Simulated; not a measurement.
# The nickel atom (triplet): the correlation ladder, def2-TZVPD

Aim: climb from Hartree-Fock through coupled cluster and multireference methods for the nickel atom (triplet) at one geometry and basis, and see what each rung misses.

Program: an electronic-structure code, Gaussian basis. Level of theory: def2-TZVPD, core rule «outside noble gas», up to 9 orbitals frozen. These are calculated values, not measurements.

Plan: UHF; CCSD(T) on ROHF; CCSD(T) on UHF; CISD; CCSDT(Q) on ROHF; CCSDT(Q) on UHF; CASSCF and MRCISD+Q, 10 electrons in 6 orbitals; CASSCF and MRCISD+Q(relaxed), 10 electrons in 6 orbitals; CASSCF and NEVPT4(SD), 10 electrons in 6 orbitals; CASSCF and NEVPT2, 10 electrons in 6 orbitals.

### Step 1. The atom

A free atom, in its lowest state of this spin that the program finds.

1 atom, charge 0, spin multiplicity 3.

In the tables R marks a restricted open-shell determinant and U an unrestricted one; 'valence' is the active space of 10 electrons in 6 orbitals; energies count from the table's Hartree-Fock row.

### Step 2. UHF

Input file in.yaml:

```yaml
crystal:
  periodic: [false, false, false]
  atoms:
    - {symbol: Ni, position_ang: [0.000000, 0.000000, 0.000000]}
basis:
  gaussian: {orbitals: def2-TZVPD}
magnetization: {spin_polarized: true, initial_magnetization: 2}
hamiltonian: {xc: hf}
output: {orbitals: {seedname: orbitals}}
```

The run is started by

```bash
dft run in.yaml --threads 1 --pin off --events-out ev --progress --plain --max-ram 2393MiB
```

The log of the run:

```text
Functional definition: HF
  name "HF"
  cite "Fock, Z. Phys. 61, 126 (1930) doi:10.1007/BF01340294"
  parent pbe
  exchange = exact_x
  correlation = 0
315 factors; integrals over basis functions are off by at most 1.2e-4 eV
mean field evaluation 1: about -40999.0882 eV, gradient 4.1e1 eV
mean field evaluation 2: about -40999.0951 eV, gradient 4.1e1 eV
mean field evaluation 4: about -41001.9431 eV, gradient 1.8e0 eV
mean field evaluation 8: about -41002.0025 eV, gradient 2.3e-1 eV
mean field evaluation 16: about -41002.0009 eV, gradient 1.2e0 eV
mean field evaluation 32: about -41002.0033 eV, gradient 1.0e-2 eV
mean field evaluation 64: about -41000.4643 eV, gradient 4.7e1 eV
mean field evaluation 96: about -40990.8157 eV, gradient 3.8e1 eV
mean field evaluation 128: about -40996.4492 eV, gradient 4.6e1 eV
mean field evaluation 160: about -41002.0031 eV, gradient 4.2e-2 eV
mean field evaluation 192: about -41003.3743 eV, gradient 2.4e-3 eV
mean field evaluation 224: about -41002.8919 eV, gradient 3.1e0 eV
mean field evaluation 256: about -41002.3274 eV, gradient 3.5e0 eV
mean field evaluation 288: about -41001.9930 eV, gradient 1.0e0 eV
mean field evaluation 320: about -40999.8420 eV, gradient 6.6e-1 eV
mean field evaluation 352: about -41003.3558 eV, gradient 2.6e0 eV
mean field evaluation 384: about -40989.7236 eV, gradient 3.9e1 eV
mean field -41003.37425230 eV, -1506.8462106867 hartree, gradient 2.6e-6 eV, S^2 2.004940; 6 other end points of the search recorded, 0 dependent functions left out
reference -41003.37425230 eV, -1506.8462106867 hartree; 15, 13 occupied and 33, 35 virtual orbitals, 315 factors
Total energy: -41003.37425230 eV, -1506.8462106867 hartree
```

Wall time 4.3 s (1 thread of AMD EPYC 7R43, shared host).

From the report: ⟨S²⟩ of the determinant 2.005 (pure triplet: 2.00).

### Step 3. CCSD(T) on ROHF

Input file in.yaml:

```yaml
crystal:
  periodic: [false, false, false]
  atoms:
    - {symbol: Ni, position_ang: [0.000000, 0.000000, 0.000000]}
basis:
  gaussian: {orbitals: def2-TZVPD}
magnetization: {spin_polarized: false, initial_magnetization: 2}
correlation: {method: ccsd_t, electrons: outside_noble_gas}
```

Launched as before.

The log of the run (excerpt; [...] marks lines left out):

```text
Functional definition: HF
  name "HF"
  cite "Fock, Z. Phys. 61, 126 (1930) doi:10.1007/BF01340294"
  parent pbe
[...]
315 factors; integrals over basis functions are off by at most 1.2e-4 eV
[...]
mean field -41003.22494720 eV, -1506.8407238255 hartree, gradient 2.6e-6 eV, S^2 2.000000; 19 other end points of the search recorded, 0 dependent functions left out
[...]
determinant -41003.22494720 eV, -1506.8407238255 hartree, with singles and doubles -41010.29830188 eV, -1507.1006648154 hartree
determinant -41002.77305899 eV, -1506.8241172402 hartree, with singles and doubles -41009.99498283 eV, -1507.0895180462 hartree
determinant -41001.94785305 eV, -1506.7937914811 hartree, with singles and doubles -41010.03780987 eV, -1507.0910919108 hartree
determinant -41001.94781383 eV, -1506.7937900400 hartree, with singles and doubles -41010.03775409 eV, -1507.0910898608 hartree
[...]
determinant -41001.94785305 eV, -1506.7937914811 hartree, with singles and doubles -41010.04065890 eV, -1507.0911966105 hartree
determinant -41001.94781383 eV, -1506.7937900400 hartree, with singles and doubles -41010.04020565 eV, -1507.0911799540 hartree
determinant -41001.94755626 eV, -1506.7937805743 hartree, with singles and doubles -41010.03704573 eV, -1507.0910638289 hartree
determinant -41001.94751683 eV, -1506.7937791253 hartree, with singles and doubles -41010.03655260 eV, -1507.0910457070 hartree
9 core orbitals not correlated: weight in the atoms' cores, before any rotation towards them, 1.000 or more for the frozen orbitals, at most 0.000 for the correlated occupied ones
reference -41003.22494720 eV, -1506.8407238255 hartree; 6, 4 occupied and 33, 35 virtual orbitals, 315 factors
second order -7.03348825 eV of doubles, -0.01670097 eV of singles
cycle   1  -7.07413599 eV  change    6.5e-7 eV  update   1.2e-6
perturbative correction -0.17625838 eV, -0.0064773758 hartree
Total energy: -41010.47534157 eV, -1507.1071709040 hartree
```

Run time: 20 s. Hardware: 1 thread of AMD EPYC 7R43, shared host.

From the report: correlation -7.2504 eV; T1 0.019; largest double amplitude 0.08.

### Step 4. CCSD(T) on UHF

Input file in.yaml:

```yaml
crystal:
  periodic: [false, false, false]
  atoms:
    - {symbol: Ni, position_ang: [0.000000, 0.000000, 0.000000]}
basis:
  gaussian: {orbitals: def2-TZVPD}
magnetization: {spin_polarized: true, initial_magnetization: 2}
correlation: {method: ccsd_t, electrons: outside_noble_gas}
```

The command is unchanged.

The log of the run (excerpt; [...] marks lines left out):

```text
Functional definition: HF
  name "HF"
  cite "Fock, Z. Phys. 61, 126 (1930) doi:10.1007/BF01340294"
  parent pbe
[...]
315 factors; integrals over basis functions are off by at most 1.2e-4 eV
[...]
mean field -41003.37425230 eV, -1506.8462106867 hartree, gradient 2.6e-6 eV, S^2 2.004940; 16 other end points of the search recorded, 0 dependent functions left out
determinant -41003.37425230 eV, -1506.8462106867 hartree, with singles and doubles -41010.40439273 eV, -1507.1045635824 hartree
determinant -41002.91071518 eV, -1506.8291760117 hartree, with singles and doubles -41010.08465134 eV, -1507.0928133031 hartree
determinant -41002.00333885 eV, -1506.7958305465 hartree, with singles and doubles -41010.08630019 eV, -1507.0928738971 hartree
determinant -41002.00331322 eV, -1506.7958296048 hartree, with singles and doubles -41010.08622806 eV, -1507.0928712465 hartree
[...]
determinant -41002.00333885 eV, -1506.7958305465 hartree, with singles and doubles -41010.08909974 eV, -1507.0929767785 hartree
determinant -41002.00331322 eV, -1506.7958296048 hartree, with singles and doubles -41010.08900262 eV, -1507.0929732095 hartree
determinant -41002.00321711 eV, -1506.7958260729 hartree, with singles and doubles -41010.08864397 eV, -1507.0929600292 hartree
determinant -41002.00319151 eV, -1506.7958251322 hartree, with singles and doubles -41010.08853909 eV, -1507.0929561752 hartree
9 core orbitals not correlated: weight in the atoms' cores, before any rotation towards them, 1.000 or more for the frozen orbitals, at most 0.000 for the correlated occupied ones
reference -41003.37425230 eV, -1506.8462106867 hartree; 6, 4 occupied and 33, 35 virtual orbitals, 315 factors
second order -7.01919178 eV of doubles, -0.00000000 eV of singles
cycle   1  -7.03093666 eV  change    5.4e-7 eV  update   1.0e-6
perturbative correction -0.17564073 eV, -0.0064546779 hartree
Total energy: -41010.58082969 eV, -1507.1110475211 hartree
```

Wall time 20 s (1 thread of AMD EPYC 7R43, shared host).

From the report: ⟨S²⟩ of the determinant 2.005 (pure triplet: 2.00); correlation -7.2066 eV; T1 0.017; largest double amplitude 0.08.

### Step 5. CISD

Input file in.yaml:

```yaml
crystal:
  periodic: [false, false, false]
  atoms:
    - {symbol: Ni, position_ang: [0.000000, 0.000000, 0.000000]}
basis:
  gaussian: {orbitals: def2-TZVPD}
magnetization: {spin_polarized: false, initial_magnetization: 2}
correlation: {active_space: {ras: {orbitals: [4, 2, 33], electrons: 10, max_holes: 2, max_particles: 2}, fixed_orbitals: true}}
```

Launched as before.

The log of the run (excerpt; [...] marks lines left out):

```text
Functional definition: HF
  name "HF"
  cite "Fock, Z. Phys. 61, 126 (1930) doi:10.1007/BF01340294"
  parent pbe
[...]
315 factors; integrals over basis functions are off by at most 1.2e-4 eV
[...]
mean field -41003.22494720 eV, -1506.8407238255 hartree, gradient 6.6e-7 eV, S^2 2.000000; 16 other end points of the search recorded, 0 dependent functions left out
reference -41003.22494720 eV, -1506.8407238255 hartree; 15, 13 occupied and 33, 35 virtual orbitals, 315 factors
state -41009.87293399 eV, -1507.0850328338 hartree
Total energy: -41009.87293399 eV, -1507.0850328338 hartree
```

Wall time 7 s (1 thread of AMD EPYC 7R43, shared host).

From the report: 19,338 determinants.

### Step 6. CCSDT(Q) on ROHF

Input file in.yaml:

```yaml
crystal:
  periodic: [false, false, false]
  atoms:
    - {symbol: Ni, position_ang: [0.000000, 0.000000, 0.000000]}
basis:
  gaussian: {orbitals: def2-TZVPD}
magnetization: {spin_polarized: false, initial_magnetization: 2}
correlation: {method: ccsdt_q, electrons: outside_noble_gas}
```

Same command.

The log of the run (excerpt; [...] marks lines left out):

```text
Functional definition: HF
  name "HF"
  cite "Fock, Z. Phys. 61, 126 (1930) doi:10.1007/BF01340294"
  parent pbe
[...]
478 factors; integrals over basis functions are off by at most 3.7e-8 eV
[...]
mean field -41003.22494697 eV, -1506.8407238169 hartree, gradient 1.9e-6 eV, S^2 2.000000; 15 other end points of the search recorded, 0 dependent functions left out
[...]
determinant -41003.22494697 eV, -1506.8407238169 hartree, with singles and doubles -41010.29831176 eV, -1507.1006651788 hartree
determinant -41002.77305880 eV, -1506.8241172330 hartree, with singles and doubles -41009.99499338 eV, -1507.0895184338 hartree
determinant -41001.94785248 eV, -1506.7937914604 hartree, with singles and doubles -41010.03781857 eV, -1507.0910922305 hartree
determinant -41001.94781327 eV, -1506.7937900194 hartree, with singles and doubles -41010.03776333 eV, -1507.0910902006 hartree
[...]
determinant -41001.94781327 eV, -1506.7937900194 hartree, with singles and doubles -41010.04020903 eV, -1507.0911800783 hartree
determinant -41001.94755574 eV, -1506.7937805553 hartree, with singles and doubles -41010.03703366 eV, -1507.0910633856 hartree
determinant -41001.94751627 eV, -1506.7937791045 hartree, with singles and doubles -41010.03655987 eV, -1507.0910459741 hartree
9 core orbitals not correlated: weight in the atoms' cores, before any rotation towards them, 1.000 or more for the frozen orbitals, at most 0.000 for the correlated occupied ones
reference -41003.22494697 eV, -1506.8407238169 hartree; 6, 4 occupied and 33, 35 virtual orbitals, 478 factors
second order -7.03351485 eV of doubles, -0.01670102 eV of singles
cycle   1  -6.79101626 eV  change    2.6e-1 eV  update   8.8e-2
[...]
cycle  19  -7.25669546 eV  change   -4.1e-7 eV  update   8.8e-7
perturbative correction -0.00080612 eV, -0.0000296242 hartree
Total energy: -41010.48244854 eV, -1507.1074320805 hartree
```

It took 51 s on 1 thread of AMD EPYC 7R43, shared host; peak memory 0.36 GiB.

From the report: correlation -7.2575 eV; T1 0.020; largest double amplitude 0.09.

### Step 7. CCSDT(Q) on UHF

Input file in.yaml:

```yaml
crystal:
  periodic: [false, false, false]
  atoms:
    - {symbol: Ni, position_ang: [0.000000, 0.000000, 0.000000]}
basis:
  gaussian: {orbitals: def2-TZVPD}
magnetization: {spin_polarized: true, initial_magnetization: 2}
correlation: {method: ccsdt_q, electrons: outside_noble_gas}
```

The command is unchanged.

The log of the run (excerpt; [...] marks lines left out):

```text
Functional definition: HF
  name "HF"
  cite "Fock, Z. Phys. 61, 126 (1930) doi:10.1007/BF01340294"
  parent pbe
[...]
478 factors; integrals over basis functions are off by at most 3.7e-8 eV
[...]
mean field -41003.37425257 eV, -1506.8462106968 hartree, gradient 2.6e-6 eV, S^2 2.004940; 19 other end points of the search recorded, 0 dependent functions left out
determinant -41003.37425257 eV, -1506.8462106968 hartree, with singles and doubles -41010.40440231 eV, -1507.1045639344 hartree
determinant -41002.91071544 eV, -1506.8291760212 hartree, with singles and doubles -41010.08466057 eV, -1507.0928136422 hartree
determinant -41002.00333835 eV, -1506.7958305281 hartree, with singles and doubles -41010.08630883 eV, -1507.0928742147 hartree
determinant -41002.00331272 eV, -1506.7958295865 hartree, with singles and doubles -41010.08623745 eV, -1507.0928715913 hartree
[...]
determinant -41002.00331272 eV, -1506.7958295865 hartree, with singles and doubles -41010.08901146 eV, -1507.0929735345 hartree
determinant -41002.00321661 eV, -1506.7958260545 hartree, with singles and doubles -41010.08865263 eV, -1507.0929603476 hartree
determinant -41002.00319102 eV, -1506.7958251139 hartree, with singles and doubles -41010.08854802 eV, -1507.0929565033 hartree
9 core orbitals not correlated: weight in the atoms' cores, before any rotation towards them, 1.000 or more for the frozen orbitals, at most 0.000 for the correlated occupied ones
reference -41003.37425257 eV, -1506.8462106968 hartree; 6, 4 occupied and 33, 35 virtual orbitals, 478 factors
second order -7.01921781 eV of doubles, -0.00000000 eV of singles
cycle   1  -6.75294305 eV  change    2.7e-1 eV  update   8.7e-2
[...]
cycle  19  -7.21276496 eV  change   -3.4e-7 eV  update   7.9e-7
perturbative correction -0.00247592 eV, -0.0000909886 hartree
Total energy: -41010.58949346 eV, -1507.1113659086 hartree
```

Wall time 44 s (1 thread of AMD EPYC 7R43, shared host); peak memory 0.27 GiB.

From the report: ⟨S²⟩ of the determinant 2.005 (pure triplet: 2.00); correlation -7.2152 eV; T1 0.017; largest double amplitude 0.09.

(Continued in part 2 of 2.)
